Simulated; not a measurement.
# C₂H₃ClO₂Zr: one molecule under many settings, part 2 of 2

Gaussian basis; the settings change from run to run. Earlier steps stand in the parts before.

**7. wPBEh/def2-mTZVP**

The input, in.yaml:

```yaml
crystal:
  periodic: [false, false, false]
  atoms:
    - {symbol: C, position_ang: [2.396785, -0.364935, -1.268427]}
    - {symbol: C, position_ang: [1.317418, -0.120540, -0.766699]}
    - {symbol: Zr, position_ang: [-0.633891, 0.352104, 0.113376]}
    - {symbol: O, position_ang: [-1.760745, -1.150105, -0.160578]}
    - {symbol: O, position_ang: [-0.357340, 0.697727, 1.958923]}
    - {symbol: Cl, position_ang: [-1.546545, 2.257626, -0.943586]}
    - {symbol: H, position_ang: [3.344343, -0.577274, -1.710792]}
    - {symbol: H, position_ang: [-2.384740, -1.869884, -0.130888]}
    - {symbol: H, position_ang: [-0.375266, 0.775280, 2.908672]}
basis:
  gaussian: {orbitals: def2-mTZVP}
hamiltonian: {xc: {name: wPBEh}}
output: {forces: true}
```

The run is started by

```
$ dft run in.yaml --threads 2 --pin off --events-out ev --progress --plain --max-ram 32768MiB --backend cpu
```

Standard output:

```text
Functional definition: wPBEh
  name "wPBEh"
  cite "Heyd, Scuseria & Ernzerhof, J. Chem. Phys. 118, 8207 (2003) doi:10.1063/1.1564060"
  cite "Krukau, Vydrov, Izmaylov & Scuseria, J. Chem. Phys. 125, 224106 (2006) doi:10.1063/1.2404663"
  cite "Heyd & Scuseria, J. Chem. Phys. 120, 7274 (2004) doi:10.1063/1.1668634"
  cite "Ernzerhof & Perdew, J. Chem. Phys. 109, 3313 (1998) doi:10.1063/1.476928"
  cite "Perdew, Burke & Ernzerhof, Phys. Rev. Lett. 77, 3865 (1996) doi:10.1103/PhysRevLett.77.3865"
  parent pbe
  parameter a = 0.25
  parameter omega = 0.11/bohr
  exchange = wpbe_x - a*pbe_x_sr(omega) + a*exact_x_sr(omega)
  correlation = pbe_c
1455 factors; integrals over basis functions are off by at most 1.1e-3 eV
128 factors; integrals over basis functions are off by at most 5.3e-7 eV
mean field evaluation 1: about -19998.9239 eV, gradient 9.6e1 eV
mean field evaluation 2: about -19898.4850 eV, gradient 2.4e2 eV
mean field evaluation 4: about -20013.9942 eV, gradient 2.7e1 eV
mean field evaluation 8: about -20015.9309 eV, gradient 1.9e0 eV
mean field evaluation 16: about -20015.9413 eV, gradient 8.3e-4 eV
mean field -20015.94134507 eV, -735.5722771392 hartree, gradient 7.3e-6 eV, S^2 0.000000; 0 other end points of the search recorded, 0 dependent functions left out
the calculation of the forces begins
reference -20015.94141630 eV, -735.5722797567 hartree; 30, 30 occupied and 120, 120 virtual orbitals, 1455 factors
Total energy: -20015.94141630 eV, -735.5722797567 hartree
Atom 0 at     2.396785    -0.364935    -1.268427 Å, force     0.088383    -0.020024    -0.041106 eV/Å
Atom 1 at     1.317418    -0.120540    -0.766699 Å, force    -0.001545     0.000071     0.001033 eV/Å
Atom 2 at    -0.633891     0.352104     0.113376 Å, force     0.133317     0.015283    -0.101237 eV/Å
Atom 3 at    -1.760745    -1.150105    -0.160578 Å, force    -0.018063    -0.123835    -0.152584 eV/Å
Atom 4 at    -0.357340     0.697727     1.958923 Å, force     0.147434     0.095135     0.094595 eV/Å
Atom 5 at    -1.546545     2.257626    -0.943586 Å, force    -0.102096     0.218181    -0.122573 eV/Å
Atom 6 at     3.344343    -0.577274    -1.710792 Å, force    -0.003357     0.000045     0.002204 eV/Å
Atom 7 at    -2.384740    -1.869884    -0.130888 Å, force    -0.185311    -0.175351     0.063464 eV/Å
Atom 8 at    -0.375266     0.775280     2.908672 Å, force    -0.058762    -0.009504     0.256203 eV/Å
Dipole moment:    -0.101020    -0.497856     0.498739 e Å
```

It took 18 s on 2 threads, shared host; peak memory 0.49 GiB.

Largest force 0.270 eV/Å, dipole 3.42 D.

**8. LC-wPBE/cc-pVTZ-DK**

Options: high accuracy, the search for lower states set to off.

in.yaml, as its differences from that of step 7:

```diff
@@ -13,4 +13,6 @@
 basis:
-  gaussian: {orbitals: def2-mTZVP}
-hamiltonian: {xc: {name: wPBEh}}
+  gaussian: {orbitals: cc-pVTZ-DK}
+hamiltonian: {xc: {name: LC-wPBE}}
+accuracy: high
+scf: {lower_state_search: off}
 output: {forces: true}
```

Launched as before.

Standard output:

```text
Functional definition: LC-wPBE
  name "LC-wPBE"
  cite "Vydrov & Scuseria, J. Chem. Phys. 125, 234109 (2006) doi:10.1063/1.2409292"
  cite "Heyd & Scuseria, J. Chem. Phys. 120, 7274 (2004) doi:10.1063/1.1668634"
  cite "Ernzerhof & Perdew, J. Chem. Phys. 109, 3313 (1998) doi:10.1063/1.476928"
  cite "Perdew, Burke & Ernzerhof, Phys. Rev. Lett. 77, 3865 (1996) doi:10.1103/PhysRevLett.77.3865"
  parent pbe
  parameter omega = 0.4/bohr
  exchange = pbe_x_sr(omega) + exact_x_lr(omega)
  correlation = pbe_c
these checks for a lower state are left out or cut short: stability, starts, cluster_reference, orbital_swaps, neighbouring_geometries, increment
4461 factors; integrals over basis functions are off by at most 2.3e-8 eV
954 factors; integrals over basis functions are off by at most 2.4e-9 eV
mean field evaluation 1: about -116676.2167 eV, gradient 8.4e1 eV
mean field evaluation 2: about -116667.9565 eV, gradient 1.1e2 eV
mean field evaluation 4: about -116687.8795 eV, gradient 3.7e0 eV
mean field evaluation 8: about -116687.9175 eV, gradient 2.8e-1 eV
mean field evaluation 16: about -116687.9179 eV, gradient 2.1e-4 eV
mean field -116687.91793156 eV, -4288.2018900734 hartree, gradient 5.8e-8 eV, S^2 0.000000; 0 other end points of the search recorded, 0 dependent functions left out
the calculation of the forces begins
reference -116687.91793156 eV, -4288.2018900734 hartree; 44, 44 occupied and 229, 229 virtual orbitals, 4461 factors
Total energy: -116687.91793156 eV, -4288.2018900734 hartree
Relativity: scalar
Atom 0 at     2.396785    -0.364935    -1.268427 Å, force    -0.891690     0.202705     0.413803 eV/Å
Atom 1 at     1.317418    -0.120540    -0.766699 Å, force     1.007150    -0.239939    -0.457887 eV/Å
Atom 2 at    -0.633891     0.352104     0.113376 Å, force    -0.188372    -0.042856     0.163355 eV/Å
Atom 3 at    -1.760745    -1.150105    -0.160578 Å, force     0.099646     0.140077     0.053669 eV/Å
Atom 4 at    -0.357340     0.697727     1.958923 Å, force    -0.046734    -0.052446    -0.166674 eV/Å
Atom 5 at    -1.546545     2.257626    -0.943586 Å, force     0.000928    -0.015690     0.013001 eV/Å
Atom 6 at     3.344343    -0.577274    -1.710792 Å, force    -0.000344     0.000052     0.000186 eV/Å
Atom 7 at    -2.384740    -1.869884    -0.130888 Å, force     0.013072     0.008545    -0.004236 eV/Å
Atom 8 at    -0.375266     0.775280     2.908672 Å, force     0.006343    -0.000447    -0.015216 eV/Å
Dipole moment:    -0.141153    -0.494614     0.522409 e Å
Checks for a lower state left out: stability, starts, cluster_reference, orbital_swaps, neighbouring_geometries, increment
```

It took 2.1 min on 2 threads, shared host; peak memory 1.8 GiB.

Largest force 1.132 eV/Å, dipole 3.52 D.

**9. HSE06/def2-mTZVP**

Set apart from the defaults: atoms shaken by 0.08 Å.

The input, in.yaml:

```yaml
crystal:
  periodic: [false, false, false]
  atoms:
    - {symbol: C, position_ang: [2.364948, -0.360268, -1.386887]}
    - {symbol: C, position_ang: [1.218794, -0.040494, -0.802182]}
    - {symbol: Zr, position_ang: [-0.690739, 0.351970, 0.076625]}
    - {symbol: O, position_ang: [-1.767422, -0.936695, -0.170269]}
    - {symbol: O, position_ang: [-0.327270, 0.521550, 2.036582]}
    - {symbol: Cl, position_ang: [-1.568834, 2.313852, -0.882406]}
    - {symbol: H, position_ang: [3.349113, -0.615869, -1.703703]}
    - {symbol: H, position_ang: [-2.395632, -1.818894, -0.201378]}
    - {symbol: H, position_ang: [-0.389350, 0.735643, 2.749874]}
basis:
  gaussian: {orbitals: def2-mTZVP}
hamiltonian: {xc: {name: HSE06}}
```

Same command.

Standard output:

```text
Functional definition: HSE06
  name "HSE06"
  cite "Heyd, Scuseria & Ernzerhof, J. Chem. Phys. 118, 8207 (2003) doi:10.1063/1.1564060"
  cite "Krukau, Vydrov, Izmaylov & Scuseria, J. Chem. Phys. 125, 224106 (2006) doi:10.1063/1.2404663"
  cite "Heyd & Scuseria, J. Chem. Phys. 120, 7274 (2004) doi:10.1063/1.1668634"
  cite "Ernzerhof & Perdew, J. Chem. Phys. 109, 3313 (1998) doi:10.1063/1.476928"
  cite "Perdew, Burke & Ernzerhof, Phys. Rev. Lett. 77, 3865 (1996) doi:10.1103/PhysRevLett.77.3865"
  parent pbe
  parameter a = 0.25
  parameter omega = 0.11/bohr
  # The whole range is PBE's own exchange, as in plane waves. The composition of these papers is wPBEh.
  exchange = pbe_x - a*pbe_x_sr(omega) + a*exact_x_sr(omega)
  correlation = pbe_c
1417 factors; their error is unknown
128 factors; integrals over basis functions are off by at most 5.1e-7 eV
mean field evaluation 1: about -19994.3666 eV, gradient 9.5e1 eV
mean field evaluation 2: about -19908.0329 eV, gradient 2.2e2 eV
mean field evaluation 4: about -20008.9479 eV, gradient 2.6e1 eV
mean field evaluation 8: about -20010.3826 eV, gradient 4.1e-1 eV
mean field evaluation 16: about -20010.4722 eV, gradient 2.3e-4 eV
mean field -20010.47215691 eV, -735.3712881814 hartree, gradient 7.9e-5 eV, S^2 0.000000; 0 other end points of the search recorded, 0 dependent functions left out
reference -20010.47222747 eV, -735.3712907743 hartree; 30, 30 occupied and 120, 120 virtual orbitals, 1417 factors
Total energy: -20010.47222747 eV, -735.3712907743 hartree
```

Run time: 8 s. Hardware: 2 threads, shared host; peak memory 0.49 GiB.

**10. The runs in one table**

```
             level  charge  multiplicity  geometry  functions  energy (eV)     time
    revPBE0/STO-3G       0             1   relaxed         59  -113893.153    3.6 s
 RPBE/ANO-RCC-VTZP       0             1   relaxed        264  -116702.786     29 s
   CCSD/def2-TZVPP       0             1   relaxed        264   -19990.651     14 s
revPBE0/cc-pVTZ-DK      -1             2   relaxed        273  -116695.690  6.2 min
HSE06/x2c-TZVPPall       0             1    shaken        287  -116687.328     34 s
  wPBEh/def2-mTZVP       0             1   relaxed        150   -20015.941     18 s
LC-wPBE/cc-pVTZ-DK       0             1   relaxed        273  -116687.918  2.1 min
  HSE06/def2-mTZVP       0             1    shaken        150   -20010.472      8 s
```

**11. Outcome**

What follows sums up all 2 parts.

```
                                         quantity                        value
                                             runs                            8
                                         quickest        revPBE0/STO-3G, 3.6 s
                                          slowest  revPBE0/cc-pVTZ-DK, 6.2 min
spread of total energies, same state and geometry                   96712.1 eV
                  dipole, same state and geometry               3.22 to 3.52 D
```

**Reading.** revPBE0/cc-pVTZ-DK took 105 times as long as revPBE0/STO-3G. The jobs differ in tasks and options as well as level. The totals spread over 96712 eV; they can't be compared across methods or bases. Some of these runs are scalar-relativistic and others not, which shifts the totals of all-electron atoms past neon by eV; core potentials, where a basis has them, take the core out of the total altogether. At the PBE0-D4/def2-TZVP geometry and in the same state, runs without warnings or point charges leave forces up to 1.27 eV/Å (RPBE/ANO-RCC-VTZP), against 4.5 eV/Å where the atoms were moved. At that geometry and state the dipole changes by 9 % between the lowest and highest value.

Hardware used for the timed runs behind this: 2 threads (processor not recorded), plus one NVIDIA H100 GPU for one of the runs. Some GPUs were shared with other jobs. The program was a development build.
